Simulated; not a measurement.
# CH6O2Si: inputs that go wrong

3 inputs were typed for CH6O2Si. Each is run as it stands; the log then has to tell whether the result can be used.

Method: the settings change from run to run; program: unnamed code, Gaussian basis.

### Step 1. The relaxed structure

An earlier PBE0-D4 in a triple-zeta def2 set relaxation fixed the geometry.

10 atoms, charge 0, spin multiplicity 1.

Atoms are counted from 1 here; the program's logs count them from 0.

Bond lengths: O1–C2 1.422 Å, O1–H5 0.962 Å, C2–Si3 1.881 Å, C2–H6 1.094 Å, C2–H7 1.101 Å, Si3–O4 1.658 Å, Si3–H8 1.492 Å, Si3–H9 1.482 Å, O4–H10 0.957 Å. Angles: C2–O1–H5 108.0°, O1–C2–Si3 110.3°, O1–C2–H6 107.1°, O1–C2–H7 111.3°, Si3–C2–H6 110.6°, Si3–C2–H7 111.0°, H6–C2–H7 106.3°, C2–Si3–O4 107.3°, C2–Si3–H8 111.0°, C2–Si3–H9 110.8°, O4–Si3–H8 110.9°, O4–Si3–H9 106.1°, H8–Si3–H9 110.6°, Si3–O4–H10 117.7°.

As a file:

```mol
CH6O2Si
  3D, bonds by distance, orders not assigned

 10  9  0  0  0  0  0  0  0  0999 V2000
   -1.4439    1.1481    0.1826 O   0  0
   -0.2430    0.7172    0.8112 C   0  0
    0.3754   -0.8730    0.0195 Si  0  0
    0.3305   -0.6547   -1.6233 O   0  0
   -1.3260    1.0702   -0.7692 H   0  0
   -0.4737    0.5573    1.8689 H   0  0
    0.5291    1.5015    0.7780 H   0  0
    1.7585   -1.1951    0.4755 H   0  0
   -0.5455   -1.9972    0.3100 H   0  0
    1.1218   -0.3256   -2.0501 H   0  0
  1  2  8  0
  2  3  8  0
  3  4  8  0
  1  5  8  0
  2  6  8  0
  2  7  8  0
  3  8  8  0
  3  9  8  0
  4 10  8  0
M  END
```

### Step 2. Attempt 1

Input file in.yaml:

```yaml
crystal:
  periodic: [false, false, false]
  atoms:
    - {symbol: O, position_ang: [-1.443887, 1.148124, 0.182561]}
    - {symbol: C, position_ang: [-0.242975, 0.717202, 0.811168]}
    - {symbol: Si, position_ang: [0.375364, -0.872979, 0.019459]}
    - {symbol: O, position_ang: [0.330473, -0.654715, -1.623279]}
    - {symbol: H, position_ang: [-1.326022, 1.070196, -0.769250]}
    - {symbol: H, position_ang: [-0.473717, 0.557312, 1.868885]}
    - {symbol: H, position_ang: [0.529092, 1.501538, 0.777983]}
    - {symbol: H, position_ang: [1.758485, -1.195102, 0.475526]}
    - {symbol: H, position_ang: [-0.545487, -1.997227, 0.309958]}
    - {symbol: H, position_ang: [1.121772, -0.325550, -2.050113]}
basis:
  gaussian: {orbitals: def2-TZVPP, final_grid: {core_spheres: 1, valence_spheres: 1, degree: 1}}
hamiltonian: {xc: {name: PBE}}
accuracy: high
output: {forces: true}
```

The run is started by

```bash
> dft run in.yaml --threads 2 --pin off --events-out ev --progress --plain --max-ram 4352MiB
```

The log of the run, shortened:

```text
Functional definition: PBE
  name "PBE"
  cite "Perdew, Burke & Ernzerhof, Phys. Rev. Lett. 77, 3865 (1996) doi:10.1103/PhysRevLett.77.3865"
  parent pbe
[...]
3904 factors; integrals over basis functions are off by at most 5.8e-9 eV
[...]
mean field -13306.10969017 eV, -488.9905119085 hartree, gradient 2.1e-8 eV, S^2 0.000000; 0 other end points of the search recorded, 0 dependent functions left out
[...]
reference -13306.10969057 eV, -488.9905119233 hartree; 21, 21 occupied and 198, 198 virtual orbitals, 3904 factors
Total energy: -13306.10969057 eV, -488.9905119233 hartree
Atom 0 at    -1.443887     1.148124     0.182561 Å, force    71.422742   -92.804297   -14.803390 eV/Å
Atom 1 at    -0.242975     0.717202     0.811168 Å, force   -22.289634   -85.498291   -40.533548 eV/Å
Atom 2 at     0.375364    -0.872979     0.019459 Å, force    35.765800    39.007041    66.016744 eV/Å
Atom 3 at     0.330473    -0.654715    -1.623279 Å, force   -69.626080   -28.414991    52.665248 eV/Å
Atom 4 at    -1.326022     1.070196    -0.769250 Å, force    -4.435187    14.620430    16.578522 eV/Å
Atom 5 at    -0.473717     0.557312     1.868885 Å, force    11.645746    33.876140   -26.945919 eV/Å
Atom 6 at     0.529092     1.501538     0.777983 Å, force   -34.636866   -11.646437    -9.507399 eV/Å
Atom 7 at     1.758485    -1.195102     0.475526 Å, force   -11.536232   -41.406973    -7.048118 eV/Å
Atom 8 at    -0.545487    -1.997227     0.309958 Å, force    30.549609   152.189535   -71.402088 eV/Å
Atom 9 at     1.121772    -0.325550    -2.050113 Å, force    -6.859897    20.077844    34.979947 eV/Å
Dipole moment:    -1.360459     0.022474     0.558695 e Å
```

Wall time 25 s (2 threads of Arm Neoverse V1, shared host); peak memory 1.1 GiB.

Diagnosis: It ended without an error, which proves nothing about the input. The integration grid is far too coarse. Its energy carries the error of the grid. Cure: drop final_grid and take the default grid.

### Step 3. Attempt 2

Input file in.yaml:

```yaml
crystal:
  periodic: [false, false, false]
  atoms:
    - {symbol: O, position_ang: [-2.654553, 2.101836, 0.296056]}
    - {symbol: C, position_ang: [-0.460374, 1.245251, 1.633131]}
    - {symbol: Si, position_ang: [0.813020, -1.661138, 0.102199]}
    - {symbol: O, position_ang: [0.816890, -1.266662, -3.038657]}
    - {symbol: H, position_ang: [-2.524585, 2.115241, -1.439305]}
    - {symbol: H, position_ang: [-0.873183, 0.978068, 3.492026]}
    - {symbol: H, position_ang: [1.050022, 2.813582, 1.443351]}
    - {symbol: H, position_ang: [3.301873, -2.316620, 0.927169]}
    - {symbol: H, position_ang: [-0.997480, -3.730762, 0.694202]}
    - {symbol: H, position_ang: [2.093154, -0.645113, -3.817244]}
basis:
  gaussian: {orbitals: "6-31++G**"}
hamiltonian: {xc: {name: revPBE0}}
accuracy: high
```

Same command.

The log of the run, shortened:

```text
Functional definition: revPBE0
  name "revPBE0"
  cite "Zhang & Yang, Phys. Rev. Lett. 80, 890 (1998) doi:10.1103/PhysRevLett.80.890"
  cite "Adamo & Barone, J. Chem. Phys. 110, 6158 (1999) doi:10.1063/1.478522"
  cite "Perdew, Burke & Ernzerhof, Phys. Rev. Lett. 77, 3865 (1996) doi:10.1103/PhysRevLett.77.3865"
[...]
2397 factors; integrals over basis functions are off by at most 5.3e-9 eV
[...]
mean field -13069.41734553 eV, -480.2922286790 hartree, gradient 2.2e-8 eV, S^2 0.000000; 4 other end points of the search recorded, 0 dependent functions left out
reference -13069.41735396 eV, -480.2922289889 hartree; 21, 21 occupied and 95, 95 virtual orbitals, 2397 factors
Total energy: -13069.41735396 eV, -480.2922289889 hartree
```

It took 8.5 s on 2 threads of Arm Neoverse V1, shared host.

What is wrong: The run converged, but a converged run isn't a right one. The coordinates are in bohr but typed as ångström. The shortest distance is 1.62 Å (O4–H10), against 0.96 Å in the relaxed molecule. Its energy is no property of the relaxed molecule. Fix: take the coordinates from the file in ångström.

### Step 4. Attempt 3

Input file in.yaml:

```yaml
crystal:
  periodic: [false, false, false]
  atoms:
    - {symbol: O, position_ang: [-1.443887, 1.148124, 0.182561]}
    - {symbol: C, position_ang: [-0.242975, 0.717202, 0.811168]}
    - {symbol: Si, position_ang: [0.375364, -0.872979, 0.019459]}
    - {symbol: O, position_ang: [0.330473, -0.654715, -1.623279]}
    - {symbol: H, position_ang: [-1.326022, 1.070196, -0.769250]}
    - {symbol: H, position_ang: [-0.473717, 0.557312, 1.868885]}
    - {symbol: H, position_ang: [0.529092, 1.501538, 0.777983]}
    - {symbol: H, position_ang: [1.758485, -1.195102, 0.475526]}
    - {symbol: H, position_ang: [-0.545487, -1.997227, 0.309958]}
    - {symbol: H, position_ang: [1.121772, -0.325550, -2.050113]}
basis:
  gaussian: {orbitals: cc-pVTZ-PP, fitting: {mean_field: cc-pVTZ-jkfit}}
hamiltonian: {xc: {name: RPBE}, dispersion: d4}
accuracy: high
```

The command is unchanged.

The log of the run:

```text
Functional definition: RPBE
  name "RPBE"
  cite "Hammer, Hansen & Nørskov, Phys. Rev. B 59, 7413 (1999) doi:10.1103/PhysRevB.59.7413"
  cite "Perdew, Burke & Ernzerhof, Phys. Rev. Lett. 77, 3865 (1996) doi:10.1103/PhysRevLett.77.3865"
  parameter kappa = 0.804
  parameter beta = 0.06672455060314922
  exchange = rpbe_x(kappa = kappa, mu = beta*pi^2/3)
  correlation = pbe_c(beta = beta)
Error: <dir> the basis set cc-pVTZ-PP has no functions for O
```

Run time: 0.05 s. Hardware: 2 threads of Arm Neoverse V1, shared host.

Diagnosis: The program refused the input. The basis set is misnamed or doesn't suit the job. Fix: name an orbital basis set that the library holds for every element here.

### Step 5. Summary

```
attempt              level      ended                                              cause    time
      1     PBE/def2-TZVPP  converged             the integration grid is far too coarse    25 s
      2  revPBE0/6-31++G**  converged  the coordinates are in bohr but typed as ångström   8.5 s
      3    RPBE/cc-pVTZ-PP    refused  the basis set is misnamed or doesn't suit the job  0.05 s
```

**Reading.** 2 converged, 1 refused. A refusal costs next to no computing time. The dangerous case is the input that converges on a wrong geometry, charge, spin, basis or grid: often only a look at the input shows it.
